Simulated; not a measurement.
# C5H8O2S: a spread of methods and bases, part 2 of 2

Gaussian basis; the settings change from run to run.

## (9) r2SCAN50/aug-pcseg-2

Options: coordinates scaled by 1.25.

File in.yaml:

```yaml
crystal:
  periodic: [false, false, false]
  atoms:
    - {symbol: C, position_ang: [2.749917, 0.331827, 0.422006]}
    - {symbol: C, position_ang: [0.945543, -0.007215, 0.131702]}
    - {symbol: C, position_ang: [0.332652, -1.215921, -0.837466]}
    - {symbol: C, position_ang: [-1.519031, -1.352285, -0.979304]}
    - {symbol: S, position_ang: [-2.267810, 0.556068, -0.051085]}
    - {symbol: O, position_ang: [-2.550826, 1.752777, -1.360313]}
    - {symbol: O, position_ang: [-3.554205, 0.217213, 1.154528]}
    - {symbol: C, position_ang: [-0.332516, 1.071814, 0.969781]}
    - {symbol: H, position_ang: [3.078625, 1.593785, 0.008216]}
    - {symbol: H, position_ang: [3.054643, 0.260071, 1.753862]}
    - {symbol: H, position_ang: [3.534223, -0.559713, -0.247827]}
    - {symbol: H, position_ang: [1.132899, -2.075105, -1.515264]}
    - {symbol: H, position_ang: [-1.977162, -1.388419, -2.264740]}
    - {symbol: H, position_ang: [-2.047925, -2.401454, -0.282534]}
    - {symbol: H, position_ang: [-0.116399, 2.408727, 0.794584]}
    - {symbol: H, position_ang: [-0.462605, 0.807829, 2.303866]}
basis:
  gaussian: {orbitals: aug-pcseg-2}
hamiltonian: {xc: {name: r2SCAN50}}
output: {forces: true}
```

Started as:

```console
$ dft run in.yaml --threads 2 --pin off --events-out ev --progress --plain --max-ram 20480MiB --backend cuda --devices 0, --max-vram 18GiB
```

What it wrote, shortened:

```text
Functional definition: r2SCAN50
  name "r2SCAN50"
  cite "Bursch, Neugebauer, Ehlert & Grimme, J. Chem. Phys. 156, 134105 (2022) doi:10.1063/5.0086040"
  cite "Furness, Kaplan, Ning, Perdew & Sun, J. Phys. Chem. Lett. 11, 8208 (2020) doi:10.1021/acs.jpclett.0c02405"
  cite "Furness, Kaplan, Ning, Perdew & Sun, J. Phys. Chem. Lett. 11, 9248 (2020) doi:10.1021/acs.jpclett.0c03077"
  parent r2scan
[...]
2464 factors; their error is unknown
[...]
mean field -20218.67607333 eV, -743.0226409841 hartree, gradient 3.1e-5 eV, S^2 0.000000; 0 other end points of the search recorded, 0 dependent functions left out
[...]
reference -20218.67609423 eV, -743.0226417521 hartree; 35, 35 occupied and 521, 521 virtual orbitals, 2464 factors
Total energy: -20218.67609423 eV, -743.0226417521 hartree
Atom 0 at     2.749917     0.331827     0.422006 Å, force     0.685188     0.298195     0.186562 eV/Å
[...]
Atom 6 at    -3.554205     0.217213     1.154528 Å, force     5.560267     1.418874    -5.154278 eV/Å
Atom 7 at    -0.332516     1.071814     0.969781 Å, force     1.284756     0.421290     0.681957 eV/Å
Atom 8 at     3.078625     1.593785     0.008216 Å, force    -1.432129    -4.602390     1.409310 eV/Å
Atom 9 at     3.054643     0.260071     1.753862 Å, force    -1.352545     0.167154    -4.834205 eV/Å
Atom 10 at     3.534223    -0.559713    -0.247827 Å, force    -3.120044     3.175757     2.380659 eV/Å
Atom 11 at     1.132899    -2.075105    -1.515264 Å, force    -3.051490     3.267583     2.541078 eV/Å
Atom 12 at    -1.977162    -1.388419    -2.264740 Å, force     1.755388     0.455830     4.695899 eV/Å
Atom 13 at    -2.047925    -2.401454    -0.282534 Å, force     1.944223     4.046753    -2.258383 eV/Å
Atom 14 at    -0.116399     2.408727     0.794584 Å, force    -0.914743    -4.932575     0.338615 eV/Å
Atom 15 at    -0.462605     0.807829     2.303866 Å, force     0.239137     0.714912    -4.960188 eV/Å
Dipole moment:     1.552537    -0.662935     0.079576 e Å
```

Wall time 7 s (1 × H100 (card shared with other runs) with 2 threads of AMD EPYC 7R13, shared host); peak host memory 1.2 GiB.

Largest force 7.715 eV/Å, dipole 8.12 D.

## (10) revPBE0/pcseg-2

Options: unrestricted orbitals, D3(BJ) dispersion.

File in.yaml:

```yaml
crystal:
  periodic: [false, false, false]
  atoms:
    - {symbol: C, position_ang: [2.199934, 0.265462, 0.337604]}
    - {symbol: C, position_ang: [0.756435, -0.005772, 0.105362]}
    - {symbol: C, position_ang: [0.266121, -0.972737, -0.669973]}
    - {symbol: C, position_ang: [-1.215225, -1.081828, -0.783443]}
    - {symbol: S, position_ang: [-1.814248, 0.444854, -0.040868]}
    - {symbol: O, position_ang: [-2.040661, 1.402221, -1.088250]}
    - {symbol: O, position_ang: [-2.843364, 0.173770, 0.923623]}
    - {symbol: C, position_ang: [-0.266013, 0.857451, 0.775825]}
    - {symbol: H, position_ang: [2.462900, 1.275028, 0.006573]}
    - {symbol: H, position_ang: [2.443714, 0.208057, 1.403089]}
    - {symbol: H, position_ang: [2.827378, -0.447770, -0.198262]}
    - {symbol: H, position_ang: [0.906320, -1.660084, -1.212211]}
    - {symbol: H, position_ang: [-1.581730, -1.110735, -1.811792]}
    - {symbol: H, position_ang: [-1.638340, -1.921164, -0.226027]}
    - {symbol: H, position_ang: [-0.093119, 1.926982, 0.635667]}
    - {symbol: H, position_ang: [-0.370084, 0.646263, 1.843093]}
basis:
  gaussian: {orbitals: pcseg-2}
magnetization: {spin_polarized: true, initial_magnetization: 0}
hamiltonian: {xc: {name: revPBE0}, dispersion: d3bj}
output: {forces: true}
```

The command is unchanged.

What it wrote, shortened:

```text
Functional definition: revPBE0
  name "revPBE0"
  cite "Zhang & Yang, Phys. Rev. Lett. 80, 890 (1998) doi:10.1103/PhysRevLett.80.890"
  cite "Adamo & Barone, J. Chem. Phys. 110, 6158 (1999) doi:10.1063/1.478522"
  cite "Perdew, Burke & Ernzerhof, Phys. Rev. Lett. 77, 3865 (1996) doi:10.1103/PhysRevLett.77.3865"
[...]
1803 factors; their error is unknown
[...]
mean field -20242.00348298 eV, -743.8799074766 hartree, gradient 1.7e-5 eV, S^2 0.000000; 0 other end points of the search recorded, 0 dependent functions left out
[...]
reference -20242.00353591 eV, -743.8799094219 hartree; 35, 35 occupied and 321, 321 virtual orbitals, 1803 factors
Total energy: -20243.00764589 eV, -743.9168097830 hartree
Atom 0 at     2.199934     0.265462     0.337604 Å, force     0.152896     0.032827     0.025218 eV/Å
[...]
Atom 6 at    -2.843364     0.173770     0.923623 Å, force    -0.248478    -0.066539     0.235038 eV/Å
Atom 7 at    -0.266013     0.857451     0.775825 Å, force     0.035490     0.128650     0.148215 eV/Å
Atom 8 at     2.462900     1.275028     0.006573 Å, force    -0.014369    -0.022459     0.006330 eV/Å
Atom 9 at     2.443714     0.208057     1.403089 Å, force    -0.012970    -0.000550    -0.022997 eV/Å
Atom 10 at     2.827378    -0.447770    -0.198262 Å, force    -0.015910     0.018277     0.014085 eV/Å
Atom 11 at     0.906320    -1.660084    -1.212211 Å, force    -0.030249     0.023461     0.015202 eV/Å
Atom 12 at    -1.581730    -1.110735    -1.811792 Å, force     0.013886     0.005003     0.038428 eV/Å
Atom 13 at    -1.638340    -1.921164    -0.226027 Å, force     0.018480     0.029467    -0.017065 eV/Å
Atom 14 at    -0.093119     1.926982     0.635667 Å, force    -0.003798    -0.047258     0.001075 eV/Å
Atom 15 at    -0.370084     0.646263     1.843093 Å, force     0.012054     0.002448    -0.042046 eV/Å
Dipole moment:     0.976371    -0.425885     0.067142 e Å
```

Wall time 5.5 s (1 × H100 (card shared with other runs) with 2 threads of AMD EPYC 7R13, shared host); peak host memory 0.98 GiB.

Largest force 0.349 eV/Å, dipole 5.13 D, ⟨S²⟩ 0.000.

## (11) All runs side by side

```
               level  charge  multiplicity               geometry  functions  energy (eV)   time
     PBEsol/def2-SVP       0             1                 shaken        156   -20160.916   12 s
    rPW86-PBE/6-31G*       0             1                 scaled        140   -20265.741    6 s
      CCSD/6-31++G**       0             3                 shaken        204   -20197.210   18 s
CCSD(T)/x2c-TZVPPall       0             1                relaxed        371   -20250.923  4 min
     MP2/def2-mTZVPP       0             1                relaxed        210   -20206.348   99 s
   B3LYP5/cc-pVTZ-DK       0             1  relaxed, point charge        356   -20275.231    3 s
 PBE-QIDH/cc-pVTZ-DK       0             1                 shaken        356   -20263.422  9.5 s
r2SCAN50/aug-pcseg-2       0             1                 scaled        556   -20218.676    7 s
     revPBE0/pcseg-2       0             1                relaxed        356   -20243.008  5.5 s
```

## (12) Results

What follows sums up all 2 parts.

```
                                         quantity                        value
                                             runs                            9
                                         quickest       B3LYP5/cc-pVTZ-DK, 3 s
                                          slowest  CCSD(T)/x2c-TZVPPall, 4 min
spread of total energies, same state and geometry                      44.6 eV
                  dipole, same state and geometry               4.95 to 5.13 D
```

What this shows: CCSD(T)/x2c-TZVPPall took 81 times as long as B3LYP5/cc-pVTZ-DK. The jobs differ in tasks and options as well as level. The totals spread over 45 eV; they can't be compared across methods or bases. Some of these runs are scalar-relativistic and others not, which shifts the totals of all-electron atoms past neon by several eV an atom and more; core potentials, where a basis has them, take the core out of the total altogether. At the PBE0-D4/def2-TZVP geometry and in the same state, the sound runs without point charges leave forces up to 2.46 eV/Å (MP2/def2-mTZVPP), against 9.1 eV/Å where the atoms were moved.
